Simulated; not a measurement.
# ScSn3S6: one candidate of a structure search, part 2 of 4

The task: take a trial cell of ScSn3S6 to zero force and stress.

DFT PBE, scalar-relativistic, plane waves, PAW.

**3. Rough relaxation on the coarse mesh**

input.yaml

```yaml
crystal:
  lattice:
    - [-4.25162033, 4.25162033, 4.25162033]
    - [4.25162033, -4.25162033, 4.25162033]
    - [4.25162033, 4.25162033, -4.25162033]
  atoms:
    - { symbol: Sc, position: [0.0, 0.0, 0.0] }
    - { symbol: Sn, position: [0.5, 0.0, 0.5] }
    - { symbol: Sn, position: [0.5, 0.5, 0.0] }
    - { symbol: Sn, position: [0.0, 0.5, 0.5] }
    - { symbol: S, position: [0.5, 0.75, 0.25] }
    - { symbol: S, position: [0.5, 0.25, 0.75] }
    - { symbol: S, position: [0.25, 0.75, 0.5] }
    - { symbol: S, position: [0.75, 0.25, 0.5] }
    - { symbol: S, position: [0.25, 0.5, 0.75] }
    - { symbol: S, position: [0.75, 0.5, 0.25] }
basis:
  ecutwfc: 420
kpoints:
  mp_grid: { grid: [4, 4, 4] }
hamiltonian:
  xc: pbe
scf:
  occupations: { method: gaussian, width: 0.1 }
  lower_state_search: "off"
output:
  forces: true
  stress: true
  eigenvalues: true
relax:
  adjacent_minimum: "off"
  f_tol: 0.04
  max_steps: 70
  cell: { stress_tol: 0.4 }
```

Run with:

```bash
$ dft run input.yaml --threads 1 --pin off --max-ram 2560MiB --backend cpu --events-out ev --progress --plain --runs-dir out
```

The program printed:

```text
Warning: RAYON_NUM_THREADS=1 ignored (pool sized by the plan → 1); use --threads N
Engine: dft, aarch64-unknown-linux-gnu
Pseudopotentials: kind: paw
Pseudopotential: Sc, paw, valence charge 11, recommended cutoff 420 eV (normal), Sc.paw
Pseudopotential: Sn, paw, valence charge 14, recommended cutoff 420 eV (normal), Sn.paw
Pseudopotential: S, paw, valence charge 6, recommended cutoff 420 eV (normal), S.paw
Functional definition: PBE
  parameter kappa = 0.804
  parameter beta = 0.06672455060314922
  exchange = pbe_x(kappa = kappa, mu = beta*pi^2/3)
  correlation = pbe_c(beta = beta)
Crystal: 10 atoms, lattice volume = 307.414 Å³
Basis set: ecut = 420 eV, 5979 PW (Γ), exchange–correlation on 100×100×100 points (8 copies of the dense FFT grid, shifted against one another)
Bands: 55, of which v1, the nominal top of the filled ones, is band 45 counted from 1 (44 counted from 0)
Symmetry: 48 space group operations
Space group: Im-3m (ITA 229), of the structure as read, at distance tolerance 6.7e-5 Å
k-points: 8 of 64
Non-local potential: Sc, projectors of the file, l = 0: 3, l = 1: 2, l = 2: 3, l = 3: 1
Non-local potential: Sn, projectors of the file, l = 0: 2, l = 1: 2, l = 2: 2, l = 3: 2
Non-local potential: S, projectors of the file, l = 0: 2, l = 1: 2, l = 2: 2
PAW form: soft (Blöchl's): semilocal exchange-correlation on the pseudo side does not see the compensation charge
PAW one-centre angular grid: Sc, 590 points (default); XC on 64 Gauss nodes
PAW one-centre angular grid: Sn, 590 points (default); XC on 64 Gauss nodes
PAW one-centre angular grid: S, 110 points (default); XC on 64 Gauss nodes
Initial density: superposition of atomic densities (neutral atoms: chi_scale 0, normalization atom), corrected by the library's trained network
Initial wavefunctions: pseudopotential atomic-orbital guess
Functional: x = pbe(κ = 0.804, μ = 0.2195149727645171), c = pbe(β = 0.06672455060314922)
SCF iter   1: F=—  HF=-25602.388807 eV  |F-HF|=—  |Δ(HF+E_count)|=         —  Δρ=2.03e-2  dr2=3.32e0  ethr=1.77e-3  ⟨swp⟩=7.8  Hψ=2119  notcnv=0
preconditioner: auto → LDOS  [metal: Δε(μ)=0.087 eV  Ē_g=7.378 eV  σ=0.100 eV  W_gap=0.40  n_scr=54 (ndim 8)  ℏωp=15.1 eV  f_vac=0.156  D(μ)=4.84/eV (n_scr^D=18)  β→1.0]
SCF iter   2: F=—  HF=-25602.052552 eV  |F-HF|=—  |Δ(HF+E_count)|=   3.36e-1  Δρ=1.45e-2  dr2=1.14e0  ethr=1.77e-3  ⟨swp⟩=2.9  Hψ=614  notcnv=0  defer=10
SCF iter   3: F=—  HF=-25602.102961 eV  |F-HF|=—  |Δ(HF+E_count)|=   5.04e-2  Δρ=1.09e-2  dr2=7.50e-1  ethr=1.28e-3  ⟨swp⟩=2.0  Hψ=502  notcnv=0  defer=9
SCF iter   4: F=—  HF=-25602.073093 eV  |F-HF|=—  |Δ(HF+E_count)|=   2.99e-2  Δρ=7.91e-3  dr2=3.86e-1  ethr=8.42e-4  ⟨swp⟩=1.9  Hψ=461  notcnv=0  defer=9
SCF iter   5: F=—  HF=-25602.053482 eV  |F-HF|=—  |Δ(HF+E_count)|=   1.96e-2  Δρ=1.96e-3  dr2=2.78e-2  ethr=4.34e-4  ⟨swp⟩=2.0  Hψ=464  notcnv=0  defer=9
SCF iter   6: F=—  HF=-25602.053029 eV  |F-HF|=—  |Δ(HF+E_count)|=   4.53e-4  Δρ=7.28e-4  dr2=3.25e-3  ethr=3.12e-5  ⟨swp⟩=1.0  Hψ=451  notcnv=0  defer=9
SCF iter   7: F=—  HF=-25602.052972 eV  |F-HF|=—  |Δ(HF+E_count)|=   5.73e-5  Δρ=2.50e-4  dr2=3.77e-4  ethr=3.65e-6  ⟨swp⟩=1.0  Hψ=431  notcnv=0  defer=9
SCF iter   8: F=—  HF=-25602.052981 eV  |F-HF|=—  |Δ(HF+E_count)|=   9.83e-6  Δρ=1.31e-4  dr2=1.11e-4  ethr=4.24e-7  ⟨swp⟩=2.0  Hψ=445  notcnv=0  defer=9
SCF iter   9: F=—  HF=-25602.052981 eV  |F-HF|=—  |Δ(HF+E_count)|=   4.60e-7  Δρ=1.68e-5  dr2=1.90e-6  ethr=1.25e-7  ⟨swp⟩=1.0  Hψ=431  notcnv=0  defer=9
SCF iter  10: F=—  HF=-25602.053012 eV  |F-HF|=—  |Δ(HF+E_count)|=   3.13e-5  Δρ=2.35e-6  dr2=2.16e-8  ethr=1.12e-10  ⟨swp⟩=11.6  Hψ=2034  notcnv=0
SCF iter  11: F=-25602.053012 eV  HF=-25602.053012 eV  |F-HF|=4.82e-9  |Δ(HF+E_count)|=   1.14e-8  Δρ=9.50e-7  dr2=7.33e-9  ethr=2.42e-11  ⟨swp⟩=2.0  Hψ=1331  notcnv=0
SCF 1 converged in 11 iterations: F = -25602.053012 eV  dr2 = 7.33e-9
relax step   1: F+E_penalty+E_count = -25602.05301226 eV  Δ(F+E_penalty+E_count) = +0.000e0 eV  max|allowed force component| = 2.092e-17 eV/Å  Δτ_max = 0.0000 Å  P = +30.484 GPa  Ω = 307.414 Å³  (11 SCF iters, dr2 threshold 1.00e-7 eV, accepted)
Crystal: 10 atoms, lattice volume = 354.600 Å³
Basis set: ecut = 420 eV, 6963 PW (Γ), exchange–correlation on 100×100×100 points (8 copies of the dense FFT grid, shifted against one another)
Initial density: handed on by an earlier stage of this run
Initial wavefunctions: those handed on with the density
iter 1 solved again at ethr=5.97e-4 eV; its pass at ethr=3.10e-3 eV (dr2=5.32e-1 eV) is discarded
SCF iter   1: F=—  HF=-25608.630350 eV  |F-HF|=—  |Δ(HF+E_count)|=         —  Δρ=1.01e-2  dr2=5.43e-1  ethr=5.97e-4  ⟨swp⟩=1.0  Hψ=2379  notcnv=0
preconditioner: auto → LDOS  [metal: Δε(μ)=0.046 eV  Ē_g=6.538 eV  σ=0.100 eV  W_gap=0.25  n_scr=54 (ndim 8)  ℏωp=14.1 eV  f_vac=0.205  D(μ)=19.09/eV (n_scr^D=176)  β→1.0]
SCF iter   2: F=—  HF=-25608.504479 eV  |F-HF|=—  |Δ(HF+E_count)|=   1.26e-1  Δρ=4.78e-3  dr2=1.26e-1  ethr=5.97e-4  ⟨swp⟩=2.4  Hψ=730  notcnv=0
SCF iter   3: F=—  HF=-25608.525403 eV  |F-HF|=—  |Δ(HF+E_count)|=   2.09e-2  Δρ=1.02e-2  dr2=6.67e-1  ethr=1.42e-4  ⟨swp⟩=2.0  Hψ=919  notcnv=0  defer=6  recentre
SCF iter   4: F=—  HF=-25608.505457 eV  |F-HF|=—  |Δ(HF+E_count)|=   1.99e-2  Δρ=3.88e-3  dr2=1.18e-1  ethr=1.42e-4  ⟨swp⟩=1.9  Hψ=467  notcnv=0  defer=6
SCF iter   5: F=—  HF=-25608.506391 eV  |F-HF|=—  |Δ(HF+E_count)|=   9.34e-4  Δρ=5.24e-4  dr2=2.09e-3  ethr=1.33e-4  ⟨swp⟩=1.0  Hψ=433  notcnv=0  defer=7
SCF iter   6: F=—  HF=-25608.507315 eV  |F-HF|=—  |Δ(HF+E_count)|=   9.24e-4  Δρ=7.49e-4  dr2=2.39e-3  ethr=2.35e-6  ⟨swp⟩=2.0  Hψ=466  notcnv=0  defer=7
SCF iter   7: F=—  HF=-25608.507376 eV  |F-HF|=—  |Δ(HF+E_count)|=   6.05e-5  Δρ=3.07e-4  dr2=4.26e-4  ethr=2.35e-6  ⟨swp⟩=2.0  Hψ=441  notcnv=0  defer=7
SCF iter   8: F=—  HF=-25608.507424 eV  |F-HF|=—  |Δ(HF+E_count)|=   4.84e-5  Δρ=1.61e-4  dr2=1.23e-4  ethr=4.78e-7  ⟨swp⟩=2.0  Hψ=791  notcnv=0  defer=7
SCF iter   9: F=—  HF=-25608.507423 eV  |F-HF|=—  |Δ(HF+E_count)|=   1.79e-6  Δρ=8.27e-5  dr2=4.17e-5  ethr=1.38e-7  ⟨swp⟩=1.4  Hψ=437  notcnv=0  defer=6
SCF iter  10: F=-25608.507421 eV  HF=-25608.507422 eV  |F-HF|=2.06e-7  |Δ(HF+E_count)|=   1.01e-6  Δρ=7.59e-6  dr2=2.83e-7  ethr=1.12e-9  ⟨swp⟩=8.9  Hψ=1889  notcnv=0
SCF 2 converged in 10 iterations: F = -25608.507421 eV  dr2 = 2.83e-7
relax step   2: F+E_penalty+E_count = -25608.50742133 eV  Δ(F+E_penalty+E_count) = -6.454e0 eV  max|allowed force component| = 2.776e-17 eV/Å  Δτ_max = 0.0000 Å  P = +15.295 GPa  Ω = 354.600 Å³  energy of the carried Pulay correction = -2.205e-2 eV  (10 SCF iters, dr2 threshold 1.00e-6 eV, accepted)
Crystal: 10 atoms, lattice volume = 406.384 Å³
Basis set: ecut = 420 eV, 7935 PW (Γ), exchange–correlation on 100×100×100 points (8 copies of the dense FFT grid, shifted against one another)
iter 1 solved again at ethr=8.40e-4 eV; its pass at ethr=3.10e-3 eV (dr2=7.48e-1 eV) is discarded
SCF iter   1: F=—  HF=-25612.002837 eV  |F-HF|=—  |Δ(HF+E_count)|=         —  Δρ=1.04e-2  dr2=7.51e-1  ethr=8.40e-4  ⟨swp⟩=1.0  Hψ=2395  notcnv=0
preconditioner: auto → LDOS  [metal: Δε(μ)=0.039 eV  Ē_g=6.065 eV  σ=0.100 eV  W_gap=0.21  n_scr=54 (ndim 8)  ℏωp=13.2 eV  f_vac=0.253  D(μ)=20.94/eV (n_scr^D=200)  β→1.0]
SCF iter   2: F=—  HF=-25611.945057 eV  |F-HF|=—  |Δ(HF+E_count)|=   5.78e-2  Δρ=1.97e-2  dr2=2.19e0  ethr=8.40e-4  ⟨swp⟩=2.4  Hψ=679  notcnv=0  recentre
SCF iter   3: F=—  HF=-25611.937195 eV  |F-HF|=—  |Δ(HF+E_count)|=   7.86e-3  Δρ=9.52e-3  dr2=6.49e-1  ethr=8.40e-4  ⟨swp⟩=2.1  Hψ=568  notcnv=0  defer=4
SCF iter   4: F=—  HF=-25611.905709 eV  |F-HF|=—  |Δ(HF+E_count)|=   3.15e-2  Δρ=4.31e-3  dr2=1.57e-1  ethr=7.29e-4  ⟨swp⟩=1.0  Hψ=454  notcnv=0  defer=4
SCF iter   5: F=—  HF=-25611.906196 eV  |F-HF|=—  |Δ(HF+E_count)|=   4.87e-4  Δρ=2.05e-3  dr2=2.07e-2  ethr=1.77e-4  ⟨swp⟩=1.0  Hψ=434  notcnv=0  defer=4
SCF iter   6: F=—  HF=-25611.906661 eV  |F-HF|=—  |Δ(HF+E_count)|=   4.64e-4  Δρ=4.50e-4  dr2=2.49e-3  ethr=2.32e-5  ⟨swp⟩=1.9  Hψ=456  notcnv=0  defer=4
SCF iter   7: F=—  HF=-25611.906836 eV  |F-HF|=—  |Δ(HF+E_count)|=   1.75e-4  Δρ=6.52e-4  dr2=3.50e-3  ethr=2.79e-6  ⟨swp⟩=1.8  Hψ=439  notcnv=0  defer=4
SCF iter   8: F=—  HF=-25611.906802 eV  |F-HF|=—  |Δ(HF+E_count)|=   3.34e-5  Δρ=3.18e-4  dr2=7.64e-4  ethr=2.79e-6  ⟨swp⟩=1.0  Hψ=433  notcnv=0  defer=4
SCF iter   9: F=—  HF=-25611.906543 eV  |F-HF|=—  |Δ(HF+E_count)|=   2.60e-4  Δρ=1.68e-5  dr2=1.13e-6  ethr=8.58e-7  ⟨swp⟩=1.0  Hψ=437  notcnv=0  defer=4
SCF iter  10: F=—  HF=-25611.906545 eV  |F-HF|=—  |Δ(HF+E_count)|=   2.78e-6  Δρ=1.45e-5  dr2=1.73e-6  ethr=1.12e-9  ⟨swp⟩=9.6  Hψ=1737  notcnv=0
SCF iter  11: F=—  HF=-25611.906546 eV  |F-HF|=—  |Δ(HF+E_count)|=   1.76e-7  Δρ=1.77e-5  dr2=2.25e-6  ethr=1.28e-9  ⟨swp⟩=2.0  Hψ=442  notcnv=0
SCF iter  12: F=-25611.906546 eV  HF=-25611.906546 eV  |F-HF|=4.61e-8  |Δ(HF+E_count)|=   2.64e-8  Δρ=3.23e-6  dr2=7.78e-8  ethr=1.12e-9  ⟨swp⟩=2.4  Hψ=1309  notcnv=0
SCF 3 converged in 12 iterations: F = -25611.906546 eV  dr2 = 7.78e-8
relax step   3: F+E_penalty+E_count = -25611.90654555 eV  Δ(F+E_penalty+E_count) = -3.399e0 eV  max|allowed force component| = 2.489e-17 eV/Å  Δτ_max = 0.0000 Å  P = +6.682 GPa  Ω = 406.384 Å³  energy of the carried Pulay correction = -4.293e-2 eV  (12 SCF iters, dr2 threshold 1.00e-6 eV, accepted)
[... 15 lines left out ...]
relax step   4: F+E_penalty+E_count = -25613.19937170 eV  Δ(F+E_penalty+E_count) = -1.293e0 eV  max|allowed force component| = 9.570e-18 eV/Å  Δτ_max = 0.0000 Å  P = +1.112 GPa  Ω = 464.495 Å³  energy of the carried Pulay correction = -6.310e-2 eV  (10 SCF iters, dr2 threshold 1.00e-6 eV, accepted)
[... 13 lines left out ...]
relax step   5: F+E_penalty+E_count = -25613.25355725 eV  Δ(F+E_penalty+E_count) = -5.419e-2 eV  max|allowed force component| = 1.581e-17 eV/Å  Δτ_max = 0.0000 Å  P = +0.014 GPa  Ω = 482.029 Å³  energy of the carried Pulay correction = -6.861e-2 eV  (8 SCF iters, dr2 threshold 1.00e-6 eV, accepted)
Basis set: ecut = 420 eV, 9453 PW (Γ), exchange–correlation on 120×120×120 points (8 copies of the dense FFT grid, shifted against one another)
Initial wavefunctions: pseudopotential atomic-orbital guess (no wavefunctions were taken with the density)
iter 1 solved again at ethr=3.55e-6 eV; its pass at ethr=3.10e-3 eV (dr2=3.16e-3 eV) is discarded
SCF iter   1: F=—  HF=-25613.392117 eV  |F-HF|=—  |Δ(HF+E_count)|=         —  Δρ=6.96e-4  dr2=1.52e-3  ethr=3.55e-6  ⟨swp⟩=2.5  Hψ=2602  notcnv=0
preconditioner: auto → LDOS  [metal: Δε(μ)=0.007 eV  Ē_g=5.547 eV  σ=0.100 eV  W_gap=0.04  n_scr=78 (ndim 8)  ℏωp=12.1 eV  f_vac=0.296  D(μ)=34.77/eV (n_scr^D=380)  β→1.0]
SCF iter   2: F=—  HF=-25613.393512 eV  |F-HF|=—  |Δ(HF+E_count)|=   1.40e-3  Δρ=1.99e-3  dr2=3.28e-2  ethr=1.71e-6  ⟨swp⟩=2.0  Hψ=838  notcnv=0  recentre
SCF iter   3: F=—  HF=-25613.392531 eV  |F-HF|=—  |Δ(HF+E_count)|=   9.81e-4  Δρ=3.66e-4  dr2=3.80e-4  ethr=1.71e-6  ⟨swp⟩=2.0  Hψ=838  notcnv=0
SCF iter   4: F=—  HF=-25613.392759 eV  |F-HF|=—  |Δ(HF+E_count)|=   2.28e-4  Δρ=2.83e-4  dr2=7.94e-4  ethr=4.27e-7  ⟨swp⟩=2.0  Hψ=804  notcnv=0
SCF iter   5: F=—  HF=-25613.392754 eV  |F-HF|=—  |Δ(HF+E_count)|=   4.98e-6  Δρ=2.16e-4  dr2=4.50e-4  ethr=4.27e-7  ⟨swp⟩=1.0  Hψ=440  notcnv=0
SCF iter   6: F=—  HF=-25613.392747 eV  |F-HF|=—  |Δ(HF+E_count)|=   6.62e-6  Δρ=5.04e-5  dr2=2.67e-5  ethr=4.27e-7  ⟨swp⟩=1.0  Hψ=440  notcnv=0
SCF iter   7: F=—  HF=-25613.392694 eV  |F-HF|=—  |Δ(HF+E_count)|=   5.32e-5  Δρ=8.48e-6  dr2=8.69e-7  ethr=3.00e-8  ⟨swp⟩=1.0  Hψ=440  notcnv=0
SCF iter   8: F=—  HF=-25613.392869 eV  |F-HF|=—  |Δ(HF+E_count)|=   1.75e-4  Δρ=3.93e-6  dr2=1.87e-7  ethr=9.76e-10  ⟨swp⟩=2.0  Hψ=562  notcnv=0
SCF iter   9: F=—  HF=-25613.392869 eV  |F-HF|=—  |Δ(HF+E_count)|=   3.23e-8  Δρ=1.79e-6  dr2=1.98e-8  ethr=2.10e-10  ⟨swp⟩=2.0  Hψ=450  notcnv=0
SCF iter  10: F=—  HF=-25613.392869 eV  |F-HF|=—  |Δ(HF+E_count)|=   1.22e-8  Δρ=1.41e-6  dr2=1.61e-8  ethr=7.19e-12  ⟨swp⟩=4.8  Hψ=1427  notcnv=0
SCF iter  11: F=-25613.392869 eV  HF=-25613.392869 eV  |F-HF|=2.63e-9  |Δ(HF+E_count)|=  3.31e-10  Δρ=6.37e-7  dr2=3.21e-9  ethr=7.19e-12  ⟨swp⟩=2.8  Hψ=1334  notcnv=0
SCF 6 converged in 11 iterations: F = -25613.392869 eV  dr2 = 3.21e-9
relax step   6: F+E_penalty+E_count = -25613.39286892 eV  Δ(F+E_penalty+E_count) = -1.393e-1 eV  max|allowed force component| = 1.798e-17 eV/Å  Δτ_max = 0.0000 Å  P = +0.365 GPa  Ω = 482.029 Å³  stress off target by 3.65e-1 GPa  SCF on the basis re-selected at this cell (its energy is not comparable with the rows above)  (11 SCF iters)
basis re-selected at this cell: Δ(F+E_penalty+E_count) = -1.393e-1 eV, ΔP = +0.350 GPa vs the last step (what re-selecting the basis moved, of the pressure what is left beyond the Pulay correction that the steps carried, after the strain that the cell walked since its last selection, with what the two solves' SCF thresholds leave and, on support functions, any second-order correction that the steps lacked; it is no measure of the basis error at this ecutwfc). The dense FFT grid was sized anew with the basis: this SCF ran on 60×60×60 points, the steps before it on 50×50×50, so part of this shift can come from that change (see relax.cell in the input reference). This SCF's stress stands 3.65e-1 GPa from its target on what of the cell is left free (relax.cell.stress_tol is 4.00e-1 GPa) and its largest allowed force component is 1.80e-17 eV/Å (relax.f_tol is 4.00e-2 eV/Å): within both
SCF converged after 11 iterations
Free energy (F): -25613.392869 eV
Harris-Foulkes:  -25613.392869 eV  (|F-HF|=2.63e-9)
Internal energy: -25613.220448 eV  (E = F + TS)
E sigma→0 (E₀):  -25613.306658 eV
Entropy (-TS):   -0.172421 eV (-17.242 meV/atom)
Fermi energy:    0.883055 eV
--- Per-component energies (eV) ---
  E_band       = -1083.579070
  E_kinetic    = 1443.805420
  E_local      = -8685.977646  (includes V_loc(G=0)·N_el)
  E_nonlocal   = 164.435264
  E_hartree    = 4068.949931
  E_xc         = -1820.076492
  E_vxc        = -922.187359  (∫ρ·V_xc dr)
  E_paw        = -16972.804695  (= ΣΔE_a)
  E_vpaw       = -1221.552305  (= ΣTr[D̂ρ^β])
  E_aug_tail   = 0.000019  (compensation charges beyond the density's cutoff)
  E_ewald      = -3811.552249
  E_smearing   = -0.172421  (= −TS)
  E_closure    = -0.000000  (closes the sum)
  Σ components = -25613.392869   (vs F -25613.392869, Δ=0.00e0)
--- Forces (eV/Å), atoms counted from 1 ---
  atom   1  Sc    -0.00000000     0.00000000    -0.00000000
  atom   2  Sn     0.00000000    -0.00000000     0.00000000
  atom   3  Sn     0.00000000     0.00000000     0.00000000
  atom   4  Sn     0.00000000    -0.00000000     0.00000000
  atom   5  S     -0.00000000    -0.00000000    -0.00000000
  atom   6  S     -0.00000000    -0.00000000     0.00000000
  atom   7  S      0.00000000     0.00000000     0.00000000
  atom   8  S      0.00000000    -0.00000000     0.00000000
  atom   9  S      0.00000000    -0.00000000     0.00000000
  atom  10  S     -0.00000000    -0.00000000     0.00000000
  max |Σ_I F_I| component: 2.83e-17 eV/Å
--- Stress (GPa, compression-positive) ---
        0.364525       0.000000      -0.000000
       -0.000000       0.364525       0.000000
        0.000000      -0.000000       0.364525
  P = ⅓ Tr σ = 0.3645 GPa (3.645 kbar)
--- Band table (eV; the first three rows and the last of 8) ---
  k-point 0: bands = ["-50.9522", "-29.5372", "-29.5372", "-29.5372", "-20.6748", "-20.6703", "-20.6703", "-20.6477", "-20.6477", "-20.6248", "-20.5671", "-20.5671", "-20.5671", "-20.5671", "-20.5671", "-20.5671", "-20.4798", "-20.4798", "-20.4798", "-11.8874", "-10.8366", "-10.8366", "-10.8366", "-10.6245", "-10.6245", "-6.3402", "-6.3402", "-3.6319", "-3.6319", "-3.6319", "-2.5419", "-0.9152", "-0.9152", "-0.9152", "-0.8839", "-0.8839", "-0.8839", "0.0827", "0.0827", "0.0827", "0.1232", "0.7205", "0.7205", "0.7205", "0.7741", "0.9269", "0.9269", "1.0934", "1.0934", "1.0934", "2.9207", "2.9207", "2.9207", "3.7592", "3.7592"]
  k-point 1: bands = ["-50.9522", "-29.5372", "-29.5372", "-29.5372", "-20.6737", "-20.6694", "-20.6678", "-20.6496", "-20.6466", "-20.6284", "-20.5671", "-20.5671", "-20.5671", "-20.5671", "-20.5671", "-20.5671", "-20.4798", "-20.4798", "-20.4798", "-11.8120", "-11.1796", "-10.9457", "-10.8368", "-10.4746", "-10.3248", "-6.5724", "-6.2545", "-4.3307", "-3.6251", "-3.0824", "-1.6737", "-1.2603", "-1.2001", "-0.8549", "-0.8209", "-0.6295", "-0.3954", "-0.3552", "-0.0595", "-0.0258", "0.2336", "0.5583", "0.7148", "0.8119", "0.8489", "0.9291", "0.9383", "1.0926", "1.0939", "1.0939", "2.4391", "2.8959", "2.9396", "3.1059", "3.3102"]
  k-point 2: bands = ["-50.9522", "-29.5372", "-29.5372", "-29.5372", "-20.6730", "-20.6676", "-20.6652", "-20.6521", "-20.6443", "-20.6335", "-20.5671", "-20.5671", "-20.5671", "-20.5671", "-20.5671", "-20.5671", "-20.4798", "-20.4798", "-20.4798", "-11.6596", "-11.4600", "-11.0087", "-10.8370", "-10.3685", "-10.1641", "-6.7711", "-6.1332", "-4.7998", "-3.6182", "-2.1418", "-1.6077", "-1.4871", "-1.3922", "-0.7567", "-0.7369", "-0.6221", "-0.3509", "-0.2039", "0.1335", "0.1345", "0.1423", "0.5235", "0.7236", "0.7961", "0.8850", "0.9031", "0.9559", "1.0788", "1.0940", "1.0948", "1.1121", "2.8713", "3.0252", "3.1840", "3.4422"]
  k-point 7: bands = ["-50.9522", "-29.5372", "-29.5372", "-29.5372", "-20.6739", "-20.6739", "-20.6634", "-20.6605", "-20.6320", "-20.6320", "-20.5671", "-20.5671", "-20.5671", "-20.5671", "-20.5671", "-20.5671", "-20.4798", "-20.4798", "-20.4798", "-11.5484", "-11.5484", "-10.8373", "-10.8373", "-10.8373", "-9.7824", "-7.6271", "-4.1470", "-4.1470", "-3.6129", "-3.6129", "-3.6129", "-1.1448", "-1.1448", "-1.1448", "-0.8393", "-0.8393", "-0.8393", "0.4288", "0.4288", "0.4288", "0.6901", "0.6901", "0.6901", "0.7789", "0.9207", "0.9207", "1.0926", "1.0926", "1.0926", "1.7680", "1.7680", "2.6843", "2.6843", "2.6843", "4.4158"]
--- Relaxed structure (5 steps of the walk, 5 accepted, 1 SCFs on fresh bases) ---
  F+E_penalty+E_count = -25613.39286892 eV   max|allowed force component| = 1.798e-17 eV/Å   (the final SCF, on the basis selected at the relaxed cell)
  cell:  # Å, volume = 482.0294 Å³
    - [-4.939365572744083, 4.939365572744083, 4.939365572744083]
    - [4.939365572744083, -4.939365572744083, 4.939365572744083]
    - [4.939365572744083, 4.939365572744083, -4.939365572744083]
  atoms:
    - { symbol: Sc, position: [-5.585294868606319e-36, -1.4984928461090242e-35, -1.9161273624210893e-35] }
    - { symbol: Sn, position: [0.5, -2.5580307652943003e-34, 0.5] }
    - { symbol: Sn, position: [0.5, 0.5, 1.8811696580653277e-34] }
    - { symbol: Sn, position: [-1.6286083522812918e-34, 0.5, 0.5] }
    - { symbol: S, position: [0.5, 0.75, 0.25] }
    - { symbol: S, position: [0.5, 0.25, 0.75] }
    - { symbol: S, position: [0.25, 0.75, 0.5] }
    - { symbol: S, position: [0.75, 0.25, 0.5] }
    - { symbol: S, position: [0.25, 0.5, 0.75] }
    - { symbol: S, position: [0.75, 0.5, 0.25] }
```

Wall time 93 s (1 thread of Arm Neoverse V1, shared host); peak memory 0.73 GiB.

Step by step:

| step | energy from step 1 (eV/cell) | largest force component (eV/Å) | pressure (GPa) | volume (Å³) |
| --- | --- | --- | --- | --- |
| 1 | 0.0000 | 0.0000 | 30.48 | 307.41 |
| 2 | -6.4544 | 0.0000 | 15.30 | 354.60 |
| 3 | -9.8535 | 0.0000 | 6.68 | 406.38 |
| 4 | -11.1464 | 0.0000 | 1.11 | 464.50 |
| 5 | -11.2005 | 0.0000 | 0.01 | 482.03 |
| 6 | -11.3399 | 0.0000 | 0.36 | 482.03 |

Step 1 is the start. Step 6 repeats the geometry before it on a plane-wave basis chosen anew for that cell, so its energy need not be comparable with the rows above.

Lengths and angles in the start's conventional setting:

|  | before | after | change |
| --- | --- | --- | --- |
| a (Å) | 8.503 | 9.879 | +16.2 % |
| b (Å) | 8.503 | 9.879 | +16.2 % |
| c (Å) | 8.503 | 9.879 | +16.2 % |
| volume (Å³/atom) | 30.74 | 48.20 | +56.8 % |
| shortest distance (Å) | 2.126 | 2.470 | +16.2 % |
| space group (0.01 Å) | Im-3m | Im-3m | same |

Forces and stress were held to the start's 48 operations: a distortion of lower symmetry was not tested.

(Part 2 of 4 ends here.)
